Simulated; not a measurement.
# CaSi: other elements on the same sites, part 2 of 2

The structure type of CaSi is kept and its elements are changed: Ca → Sc, Si → Al. Wanted are volume, gap and formation energy of each.

DFT PBEsol, scalar-relativistic, plane waves, PAW. The steps go on from the part before.

**5. The relaxation (ScAl)**

input.yaml

```yaml
crystal:
  lattice:
    - [2.1529121003, -5.2320912626, 0.0]
    - [2.1529121003, 5.2320912626, 0.0]
    - [0.0, 0.0, 3.6916320728]
  atoms:
    - { symbol: Sc, position: [0.6359857435, 0.3640142565, 0.25] }
    - { symbol: Sc, position: [0.3640142565, 0.6359857435, 0.75] }
    - { symbol: Al, position: [0.9138050436, 0.0861949564, 0.25] }
    - { symbol: Al, position: [0.0861949564, 0.9138050436, 0.75] }
basis:
  ecutwfc: 420
kpoints:
  mp_grid: { grid: [10, 10, 12] }
hamiltonian:
  xc: pbesol
scf:
  occupations: { method: gaussian, width: 0.1 }
output:
  forces: true
  stress: true
  eigenvalues: true
relax:
  adjacent_minimum: "off"
  f_tol: 0.01
  max_steps: 60
  cell: { stress_tol: 0.1 }
```

Run with:

```sh
$ dft run input.yaml --threads 1 --pin off --max-ram 2560MiB --backend cpu --events-out ev --progress --plain --runs-dir out
```

What it wrote:

```text
Warning: RAYON_NUM_THREADS=1 ignored (pool sized by the plan → 1); use --threads N
Engine: dft, aarch64-unknown-linux-gnu
Pseudopotentials: kind: paw
Pseudopotential: Sc, paw, valence charge 11, recommended cutoff 420 eV (normal), Sc.paw
Pseudopotential: Al, paw, valence charge 3, recommended cutoff 420 eV (normal), Al.paw
Functional definition: PBEsol
  exchange = pbesol_x
  correlation = pbesol_c
Crystal: 4 atoms, lattice volume = 83.167 Å³
Basis set: ecut = 420 eV, 1655 PW (Γ), exchange–correlation on 80×80×50 points (8 copies of the dense FFT grid, shifted against one another)
Bands: 18, of which v1, the nominal top of the filled ones, is band 14 counted from 1 (13 counted from 0)
Symmetry: 8 space group operations
Space group: Cmcm (ITA 63), of the structure as read, at distance tolerance 4.4e-5 Å
k-points: 217 of 1200
Non-local potential: Sc, projectors of the file, l = 0: 3, l = 1: 2, l = 2: 3, l = 3: 1
Non-local potential: Al, projectors of the file, l = 0: 2, l = 1: 2, l = 2: 1
PAW form: soft (Blöchl's): semilocal exchange-correlation on the pseudo side does not see the compensation charge
PAW frozen core: Sc, regenerated for the run's functional, and the local potential with it (the file was generated under x = pbe(κ = 0.804, μ = 0.2195149727645171), c = pbe(β = 0.06672455060314922))
PAW frozen core: Al, regenerated for the run's functional, and the local potential with it (the file was generated under x = pbe(κ = 0.804, μ = 0.2195149727645171), c = pbe(β = 0.06672455060314922))
PAW one-centre angular grid: Sc, 590 points (default); XC on 64 Gauss nodes
PAW one-centre angular grid: Al, 110 points (default); XC on 64 Gauss nodes
Initial density: superposition of atomic densities (neutral atoms: chi_scale 0, normalization atom), corrected by the library's trained network
Initial wavefunctions: pseudopotential atomic-orbital guess
Functional: x = pbesol(κ = 0.804, μ = 0.12345679012345678), c = pbesol(β = 0.046)
SCF iter   1: F=—  HF=-5273.127725 eV  |F-HF|=—  |Δ(HF+E_count)|=         —  Δρ=3.21e-3  dr2=7.90e-3  ethr=1.77e-3  ⟨swp⟩=5.4  Hψ=19439  notcnv=0
preconditioner: auto → Kerker (q_TF=auto, 2.276 Å⁻¹)  [metal: Δε(μ)=0.005 eV  Ē_g=3.817 eV  σ=0.100 eV  W_gap=0.03  n_scr=12 (ndim 8)  ℏωp=14.1 eV  f_vac=0.000  D(μ)=3.57/eV (n_scr^D=26)]
SCF iter   2: F=—  HF=-5273.125426 eV  |F-HF|=—  |Δ(HF+E_count)|=   2.30e-3  Δρ=1.57e-3  dr2=2.49e-3  ethr=2.82e-5  ⟨swp⟩=2.3  Hψ=8433  notcnv=0
SCF iter   3: F=—  HF=-5273.124819 eV  |F-HF|=—  |Δ(HF+E_count)|=   6.07e-4  Δρ=4.11e-4  dr2=2.29e-4  ethr=8.90e-6  ⟨swp⟩=2.4  Hψ=5586  notcnv=0
SCF iter   4: F=—  HF=-5273.124758 eV  |F-HF|=—  |Δ(HF+E_count)|=   6.04e-5  Δρ=5.43e-5  dr2=3.03e-6  ethr=8.17e-7  ⟨swp⟩=2.0  Hψ=5116  notcnv=0
SCF iter   5: F=—  HF=-5273.124763 eV  |F-HF|=—  |Δ(HF+E_count)|=   4.73e-6  Δρ=1.34e-5  dr2=1.63e-7  ethr=1.08e-8  ⟨swp⟩=2.0  Hψ=5164  notcnv=0
SCF iter   6: F=-5273.124763 eV  HF=-5273.124763 eV  |F-HF|=5.82e-9  |Δ(HF+E_count)|=   4.06e-8  Δρ=2.91e-6  dr2=7.58e-9  ethr=3.57e-10  ⟨swp⟩=4.7  Hψ=13329  notcnv=0
SCF 1 converged in 6 iterations: F = -5273.124763 eV  dr2 = 7.58e-9
relax step   1: F+E_penalty+E_count = -5273.12476287 eV  Δ(F+E_penalty+E_count) = +0.000e0 eV  max|allowed force component| = 4.584e-2 eV/Å  Δτ_max = 0.0000 Å  P = -0.239 GPa  Ω = 83.167 Å³  (6 SCF iters, dr2 threshold 1.00e-7 eV, accepted)
Crystal: 4 atoms, lattice volume = 82.620 Å³
Basis set: ecut = 420 eV, 1651 PW (Γ), exchange–correlation on 80×80×50 points (8 copies of the dense FFT grid, shifted against one another)
Initial density: handed on by an earlier stage of this run
Initial wavefunctions: those handed on with the density
iter 1 solved again at ethr=4.15e-6 eV; its pass at ethr=3.10e-3 eV (dr2=1.16e-3 eV) is discarded
SCF iter   1: F=—  HF=-5273.125490 eV  |F-HF|=—  |Δ(HF+E_count)|=         —  Δρ=5.66e-4  dr2=1.19e-3  ethr=4.15e-6  ⟨swp⟩=2.3  Hψ=25456  notcnv=0
preconditioner: auto → Kerker (q_TF=auto, 2.278 Å⁻¹)  [metal: Δε(μ)=0.016 eV  Ē_g=3.817 eV  σ=0.100 eV  W_gap=0.09  n_scr=12 (ndim 8)  ℏωp=14.2 eV  f_vac=0.000  D(μ)=3.55/eV (n_scr^D=26)]
SCF iter   2: F=—  HF=-5273.125315 eV  |F-HF|=—  |Δ(HF+E_count)|=   1.75e-4  Δρ=3.29e-4  dr2=4.31e-4  ethr=4.15e-6  ⟨swp⟩=1.0  Hψ=3911  notcnv=0
SCF iter   3: F=—  HF=-5273.125209 eV  |F-HF|=—  |Δ(HF+E_count)|=   1.07e-4  Δρ=4.29e-5  dr2=3.39e-6  ethr=1.54e-6  ⟨swp⟩=2.0  Hψ=5095  notcnv=0
SCF iter   4: F=—  HF=-5273.125213 eV  |F-HF|=—  |Δ(HF+E_count)|=   4.68e-6  Δρ=1.61e-5  dr2=3.17e-7  ethr=1.21e-8  ⟨swp⟩=2.0  Hψ=5218  notcnv=0
iter 5 did not close the SCF: its close was put off for the readings that it lacked (scf_convergence_deferred on its scf_iter line)
SCF iter   5: F=-5273.125213 eV  HF=-5273.125213 eV  |F-HF|=5.64e-9  |Δ(HF+E_count)|=   8.67e-8  Δρ=3.43e-6  dr2=1.13e-8  ethr=1.13e-9  ⟨swp⟩=2.2  Hψ=5460  notcnv=0
SCF iter   6: F=-5273.125213 eV  HF=-5273.125213 eV  |F-HF|=2.71e-10  |Δ(HF+E_count)|=   3.33e-9  Δρ=7.62e-7  dr2=5.01e-10  ethr=4.02e-11  ⟨swp⟩=1.1  Hψ=12077  notcnv=0
SCF 2 converged in 6 iterations: F = -5273.125213 eV  dr2 = 5.01e-10
relax step   2: F+E_penalty+E_count = -5273.12521341 eV  Δ(F+E_penalty+E_count) = -4.505e-4 eV  max|allowed force component| = 1.344e-2 eV/Å  Δτ_max = 0.0058 Å  P = +0.195 GPa  Ω = 82.620 Å³  energy of the carried Pulay correction = +9.659e-5 eV  (6 SCF iters, dr2 threshold 3.59e-7 eV, accepted)
Crystal: 4 atoms, lattice volume = 82.812 Å³
Basis set: ecut = 420 eV, 1643 PW (Γ), exchange–correlation on 80×80×50 points (8 copies of the dense FFT grid, shifted against one another)
iter 1 solved again at ethr=1.45e-7 eV; its pass at ethr=3.10e-3 eV (dr2=4.06e-5 eV) is discarded
SCF iter   1: F=—  HF=-5273.125485 eV  |F-HF|=—  |Δ(HF+E_count)|=         —  Δρ=1.42e-4  dr2=4.33e-5  ethr=1.45e-7  ⟨swp⟩=2.0  Hψ=25232  notcnv=0
preconditioner: auto → Kerker (q_TF=auto, 2.277 Å⁻¹)  [metal: Δε(μ)=0.010 eV  Ē_g=3.816 eV  σ=0.100 eV  W_gap=0.06  n_scr=12 (ndim 8)  ℏωp=14.1 eV  f_vac=0.000  D(μ)=3.55/eV (n_scr^D=26)]
SCF iter   2: F=—  HF=-5273.125485 eV  |F-HF|=—  |Δ(HF+E_count)|=   2.09e-7  Δρ=8.44e-5  dr2=1.70e-5  ethr=1.45e-7  ⟨swp⟩=1.0  Hψ=3906  notcnv=0
iter 3 did not close the SCF: its close was put off for the readings that it lacked (scf_convergence_deferred on its scf_iter line)
SCF iter   3: F=-5273.125480 eV  HF=-5273.125480 eV  |F-HF|=1.17e-7  |Δ(HF+E_count)|=   4.55e-6  Δρ=1.08e-5  dr2=1.68e-7  ethr=6.09e-8  ⟨swp⟩=2.0  Hψ=5053  notcnv=0
iter 4 did not close the SCF: its close was put off for the readings that it lacked (scf_convergence_deferred on its scf_iter line)
SCF iter   4: F=-5273.125480 eV  HF=-5273.125480 eV  |F-HF|=8.00e-9  |Δ(HF+E_count)|=   5.85e-8  Δρ=3.56e-6  dr2=1.59e-8  ethr=5.98e-10  ⟨swp⟩=2.3  Hψ=5808  notcnv=0
iter 5 did not close the SCF: its close was put off for the readings that it lacked (scf_convergence_deferred on its scf_iter line)
SCF iter   5: F=-5273.125480 eV  HF=-5273.125480 eV  |F-HF|=4.48e-10  |Δ(HF+E_count)|=   3.99e-9  Δρ=9.27e-7  dr2=9.70e-10  ethr=5.69e-11  ⟨swp⟩=2.0  Hψ=5170  notcnv=0
SCF iter   6: F=-5273.125480 eV  HF=-5273.125480 eV  |F-HF|=3.37e-11  |Δ(HF+E_count)|=  1.65e-10  Δρ=2.18e-7  dr2=5.39e-11  ethr=3.46e-12  ⟨swp⟩=1.0  Hψ=10726  notcnv=0
SCF 3 converged in 6 iterations: F = -5273.125480 eV  dr2 = 5.39e-11
relax step   3: F+E_penalty+E_count = -5273.12548016 eV  Δ(F+E_penalty+E_count) = -2.668e-4 eV  max|allowed force component| = 6.968e-3 eV/Å  Δτ_max = 0.0020 Å  P = +0.019 GPa  Ω = 82.812 Å³  energy of the carried Pulay correction = +6.254e-5 eV  (6 SCF iters, dr2 threshold 1.97e-7 eV, accepted)
[... 11 lines left out ...]
relax step   4: F+E_penalty+E_count = -5273.12604749 eV  Δ(F+E_penalty+E_count) = -5.673e-4 eV  max|allowed force component| = 2.793e-2 eV/Å  Δτ_max = 0.0027 Å  P = -0.097 GPa  Ω = 82.891 Å³  energy of the carried Pulay correction = +4.857e-5 eV  (6 SCF iters, dr2 threshold 2.93e-8 eV, accepted)
[... 12 lines left out ...]
relax step   5: F+E_penalty+E_count = -5273.12857423 eV  Δ(F+E_penalty+E_count) = -2.527e-3 eV  max|allowed force component| = 4.333e-2 eV/Å  Δτ_max = 0.0080 Å  P = -0.179 GPa  Ω = 82.849 Å³  energy of the carried Pulay correction = +5.612e-5 eV  (6 SCF iters, dr2 threshold 1.99e-7 eV, accepted)
[... 13 lines left out ...]
relax step   6: F+E_penalty+E_count = -5273.12962974 eV  Δ(F+E_penalty+E_count) = -1.056e-3 eV  max|allowed force component| = 3.054e-2 eV/Å  Δτ_max = 0.0063 Å  P = -0.141 GPa  Ω = 82.743 Å³  energy of the carried Pulay correction = +7.485e-5 eV  (6 SCF iters, dr2 threshold 2.88e-7 eV, accepted)
[... 11 lines left out ...]
relax step   7: F+E_penalty+E_count = -5273.12996066 eV  Δ(F+E_penalty+E_count) = -3.309e-4 eV  max|allowed force component| = 2.964e-3 eV/Å  Δτ_max = 0.0044 Å  P = +0.028 GPa  Ω = 82.512 Å³  energy of the carried Pulay correction = +1.157e-4 eV  (6 SCF iters, dr2 threshold 1.70e-7 eV, accepted)
Initial wavefunctions: pseudopotential atomic-orbital guess (no wavefunctions were taken with the density)
iter 1 solved again at ethr=6.90e-8 eV; its pass at ethr=3.10e-3 eV (dr2=1.93e-5 eV) is discarded
SCF iter   1: F=—  HF=-5273.129955 eV  |F-HF|=—  |Δ(HF+E_count)|=         —  Δρ=2.09e-5  dr2=3.47e-8  ethr=6.90e-8  ⟨swp⟩=2.8  Hψ=29126  notcnv=0
preconditioner: auto → Kerker (q_TF=auto, 2.279 Å⁻¹)  [metal: Δε(μ)=0.007 eV  Ē_g=3.825 eV  σ=0.100 eV  W_gap=0.04  n_scr=12 (ndim 8)  ℏωp=14.2 eV  f_vac=0.000  D(μ)=2.81/eV (n_scr^D=26)]
SCF iter   2: F=—  HF=-5273.129965 eV  |F-HF|=—  |Δ(HF+E_count)|=   9.66e-6  Δρ=1.08e-5  dr2=9.56e-9  ethr=1.24e-10  ⟨swp⟩=2.1  Hψ=5520  notcnv=0
SCF iter   3: F=—  HF=-5273.129965 eV  |F-HF|=—  |Δ(HF+E_count)|=   1.53e-8  Δρ=8.18e-7  dr2=2.42e-10  ethr=3.41e-11  ⟨swp⟩=3.0  Hψ=7054  notcnv=0
iter 4 did not close the SCF: its close was put off for the readings that it lacked (scf_convergence_deferred on its scf_iter line)
SCF iter   4: F=-5273.129965 eV  HF=-5273.129965 eV  |F-HF|=3.64e-12  |Δ(HF+E_count)|=  6.09e-11  Δρ=2.13e-7  dr2=2.56e-11  ethr=1.00e-12  ⟨swp⟩=3.0  Hψ=7150  notcnv=0
iter 5 did not close the SCF: its close was put off for the readings that it lacked (scf_convergence_deferred on its scf_iter line)
SCF iter   5: F=-5273.129965 eV  HF=-5273.129965 eV  |F-HF|=2.73e-12  |Δ(HF+E_count)|=  5.46e-12  Δρ=3.62e-8  dr2=1.91e-12  ethr=1.00e-12  ⟨swp⟩=1.0  Hψ=3906  notcnv=0
iter 6 did not close the SCF: its close was put off for the readings that it lacked (scf_convergence_deferred on its scf_iter line)
SCF iter   6: F=-5273.129965 eV  HF=-5273.129965 eV  |F-HF|=9.09e-13  |Δ(HF+E_count)|=  1.82e-12  Δρ=8.28e-9  dr2=9.77e-14  ethr=1.00e-12  ⟨swp⟩=1.0  Hψ=3906  notcnv=0
iter 7 did not close the SCF: its close was put off for the readings that it lacked (scf_convergence_deferred on its scf_iter line)
SCF iter   7: F=-5273.129965 eV  HF=-5273.129965 eV  |F-HF|=0.00e0  |Δ(HF+E_count)|=  9.09e-13  Δρ=1.80e-9  dr2=2.33e-15  ethr=1.00e-12  ⟨swp⟩=1.0  Hψ=3906  notcnv=0
SCF iter   8: F=-5273.129965 eV  HF=-5273.129965 eV  |F-HF|=9.09e-13  |Δ(HF+E_count)|=  9.09e-13  Δρ=4.77e-10  dr2=1.68e-16  ethr=1.00e-12  ⟨swp⟩=1.0  Hψ=8680  notcnv=0
SCF 8 converged in 8 iterations: F = -5273.129965 eV  dr2 = 1.68e-16
relax step   8: F+E_penalty+E_count = -5273.12996506 eV  Δ(F+E_penalty+E_count) = -4.402e-6 eV  max|allowed force component| = 3.067e-3 eV/Å  Δτ_max = 0.0000 Å  P = +0.029 GPa  Ω = 82.512 Å³  stress off target by 3.95e-2 GPa  SCF on the basis re-selected at this cell (its energy is not comparable with the rows above)  (8 SCF iters)
basis re-selected at this cell: Δ(F+E_penalty+E_count) = -4.402e-6 eV, ΔP = +0.000 GPa vs the last step (what re-selecting the basis moved, of the pressure what is left beyond the Pulay correction that the steps carried, after the strain that the cell walked since its last selection, with what the two solves' SCF thresholds leave and, on support functions, any second-order correction that the steps lacked; it is no measure of the basis error at this ecutwfc). This SCF's stress stands 3.95e-2 GPa from its target on what of the cell is left free (relax.cell.stress_tol is 1.00e-1 GPa) and its largest allowed force component is 3.07e-3 eV/Å (relax.f_tol is 1.00e-2 eV/Å): within both
SCF converged after 8 iterations
Free energy (F): -5273.129965 eV
Harris-Foulkes:  -5273.129965 eV  (|F-HF|=9.09e-13)
Internal energy: -5273.115910 eV  (E = F + TS)
E sigma→0 (E₀):  -5273.122938 eV
Entropy (-TS):   -0.014055 eV (-3.514 meV/atom)
Fermi energy:    8.112921 eV
--- Per-component energies (eV) ---
  E_band       = -333.472778
  E_kinetic    = 565.941344
  E_local      = -1893.682049  (includes V_loc(G=0)·N_el)
  E_nonlocal   = 189.206643
  E_hartree    = 679.433465
  E_xc         = -285.014638
  E_vxc        = -314.693858  (∫ρ·V_xc dr)
  E_paw        = -2773.798660  (= ΣΔE_a)
  E_vpaw       = -239.111803  (= ΣTr[D̂ρ^β])
  E_aug_tail   = 0.000015  (compensation charges beyond the density's cutoff)
  E_ewald      = -1755.498358
  E_core_change = 0.296328  (= ΣΔE_core)
  E_smearing   = -0.014055  (= −TS)
  E_closure    = 0.000000  (closes the sum)
  Σ components = -5273.129965   (vs F -5273.129965, Δ=0.00e0)
--- Forces (eV/Å), atoms counted from 1 ---
  atom   1  Sc     0.00000000     0.00243136     0.00000000
  atom   2  Sc     0.00000000    -0.00243136     0.00000000
  atom   3  Al     0.00000000    -0.00306692     0.00000000
  atom   4  Al     0.00000000     0.00306692     0.00000000
  max |Σ_I F_I| component: 0.00e0 eV/Å
--- Stress (GPa, compression-positive) ---
        0.032060       0.000000       0.000000
        0.000000       0.014908       0.000000
        0.000000       0.000000       0.039518
  P = ⅓ Tr σ = 0.0288 GPa (0.288 kbar)
--- Band table (eV; the first three rows and the last of 217) ---
  k-point 0: bands = ["-41.0062", "-40.9850", "-19.7952", "-19.7593", "-19.7421", "-19.6734", "-19.6455", "-19.6210", "0.1536", "4.5401", "6.1269", "7.2472", "7.8112", "8.3676", "8.9783", "9.4587", "10.2152", "10.2398"]
  k-point 1: bands = ["-41.0054", "-40.9849", "-19.7923", "-19.7584", "-19.7417", "-19.6788", "-19.6470", "-19.6276", "0.2369", "4.6094", "6.1831", "7.2466", "7.6530", "8.3780", "8.8242", "9.3450", "10.2106", "10.2668"]
  k-point 2: bands = ["-41.0033", "-40.9849", "-19.7838", "-19.7558", "-19.7409", "-19.6929", "-19.6520", "-19.6456", "0.4848", "4.8051", "6.3453", "7.0900", "7.2437", "8.3813", "8.4873", "9.1379", "10.2189", "10.2719"]
  k-point 216: bands = ["-40.9896", "-40.9896", "-19.7845", "-19.7845", "-19.7415", "-19.7415", "-19.6609", "-19.6609", "3.4436", "3.4436", "5.4425", "5.4425", "7.7116", "7.7116", "8.5462", "8.5462", "9.7499", "9.7499"]
--- Relaxed structure (7 steps of the walk, 7 accepted, 1 SCFs on fresh bases) ---
  F+E_penalty+E_count = -5273.12996506 eV   max|allowed force component| = 3.067e-3 eV/Å   (the final SCF, on the basis selected at the relaxed cell)
  cell:  # Å, volume = 82.5123 Å³
    - [2.1843938867737465, -5.2513040877905635, 0.0]
    - [2.1843938867737465, 5.2513040877905635, 0.0]
    - [0.0, 0.0, 3.59658879167774]
  atoms:
    - { symbol: Sc, position: [0.6361946875097828, 0.3638053124902172, 0.25] }
    - { symbol: Sc, position: [0.3638053124902172, 0.6361946875097828, 0.75] }
    - { symbol: Al, position: [0.911316654115377, 0.08868334588462307, 0.25] }
    - { symbol: Al, position: [0.08868334588462307, 0.911316654115377, 0.75] }
```

Run time: 2.7 min. Hardware: 1 thread of Arm Neoverse V1, shared host; peak memory 0.57 GiB.

Step by step:

| step | E - E(step 1) (eV/cell) | largest force component (eV/Å) | pressure (GPa) | volume (Å³) |
| --- | --- | --- | --- | --- |
| 1 | 0.0000 | 0.0458 | -0.24 | 83.17 |
| 2 | -0.0005 | 0.0134 | 0.19 | 82.62 |
| 3 | -0.0007 | 0.0070 | 0.02 | 82.81 |
| 4 | -0.0013 | 0.0279 | -0.10 | 82.89 |
| 5 | -0.0038 | 0.0433 | -0.18 | 82.85 |
| 6 | -0.0049 | 0.0305 | -0.14 | 82.74 |
| 7 | -0.0052 | 0.0030 | 0.03 | 82.51 |
| 8 | -0.0052 | 0.0031 | 0.03 | 82.51 |

Step 1 is the start. Step 8 repeats the geometry before it on a plane-wave basis chosen anew for that cell, so its energy need not be comparable with the rows above.

Lengths and angles in the start's conventional setting:

|  | before | after | change |
| --- | --- | --- | --- |
| a (Å) | 4.306 | 4.369 | +1.5 % |
| b (Å) | 10.464 | 10.503 | +0.4 % |
| c (Å) | 3.692 | 3.597 | -2.6 % |
| volume (Å³/atom) | 20.79 | 20.63 | -0.8 % |
| shortest distance (Å) | 2.581 | 2.589 | +0.3 % |
| space group (0.01 Å) | Cmcm | Cmcm | same |

Forces and stress were held to the start's 8 operations: a distortion of lower symmetry was not tested.

**6. Side by side**

Lengths are those of the vectors of the cell that was run:

| swap | formula | volume (Å³/atom) | a (Å) | b (Å) | c (Å) | gap (eV) | space group | ΔH_f (eV/atom) |
| --- | --- | --- | --- | --- | --- | --- | --- | --- |
| none | CaSi | 23.02 | 5.780 | 5.780 | 3.862 | metal | Cmcm (63) | -0.587 |
| Ca → Sc, Si → Al | ScAl | 20.63 | 5.688 | 5.688 | 3.597 | metal | Cmcm (63) | -0.321 |

Lengths are those of the computed cell. ΔH_f is taken against the elements in their standard states, computed with the same functional; temperature and zero-point motion are left out.

**7. Summary of results**

The summary covers parts 1 to 2.

```
               quantity                                                value
Ca → Sc, Si → Al (ScAl)  20.63 Å³/atom, gap none (metal), ΔH_f -0.32 eV/atom
```

What this shows: Ca → Sc, Si → Al changes the volume per atom by -10.4 %. Both are metals at this level. CaSi has the lowest formation energy in this structure (-0.59 eV/atom). A negative value alone does not show stability: other structures and competing compounds were not computed.
